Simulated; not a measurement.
**Ce in [Xe] 4f1 5d1 6s2: an all-electron calculation**

What are the levels of neutral cerium, how large are its shells, and how does its energy divide?

The numbers are computed with a radial shooting solver on a logarithmic mesh, Libxc functionals (scalar-relativistic Kohn-Sham, LDA (Slater exchange, Perdew-Wang correlation), spin-polarised, spherical densities, point nucleus; open shells are filled with parallel spins first), except any that are marked as measured or tabulated.

## Step 1: Starting point

| Property | Result |
| --- | --- |
| element | cerium (Z = 58) |
| charge | 0 |
| electrons | 58 |
| configuration | [Xe] 4f1 5d1 6s2 |

Outer shells as boxes (Hund's rule):

Ce
```
[Xe] core
4f [↑ ][  ][  ][  ][  ][  ][  ]
5d [↑ ][  ][  ][  ][  ]
6s [↑↓]
```

## Step 2: The run

The run's settings:

```text
Z 58
configuration [Xe] 4f1 5d1 6s2 6p0 7s0 5f0 6d0
relativity scalar-relativistic
functional lda,pw
spin polarised
nucleus point
c 137.035999084
```

The run is started by

```bash
$ python run_ks.py task.json out
```

This one command runs every case of the session in turn.

Q: Predict the outcome of this run.

**Answer**, as computed:

```
                        quantity                     value
                    total energy        -8853.8990 hartree
exchange-correlation share of it                    2.29 %
                            −T/E                    1.0597
          highest occupied level          5d up, -3.419 eV
    most extended occupied level  6s down, <r> = 4.37 bohr
 radius at density 0.001 e/bohr³                 5.41 bohr
    maxima of the radial density                         4
         ionisation energy, NIST           5.539 (exp.) eV
```

The radial density shows 4 maxima for 6 occupied principal shells; where shells overlap, one shows as a shoulder or not at all. Relativity lifts −T/E to 1.060. Minus the highest eigenvalue, 3.419 eV, is 62 % of the tabulated ionisation energy (5.539 eV); the potential of a semilocal functional falls off too fast, so its top eigenvalue is too shallow. Open shells are spherical and high-spin; term and fine-structure splittings are not resolved. Spin-orbit splitting is averaged out at the scalar-relativistic level.

**Sources of the measured values.**

NIST reports: ionisation energy of Ce 5.5386 eV.

Run time: the run behind this took 0.4 s (wall time) on one thread (processor not recorded).
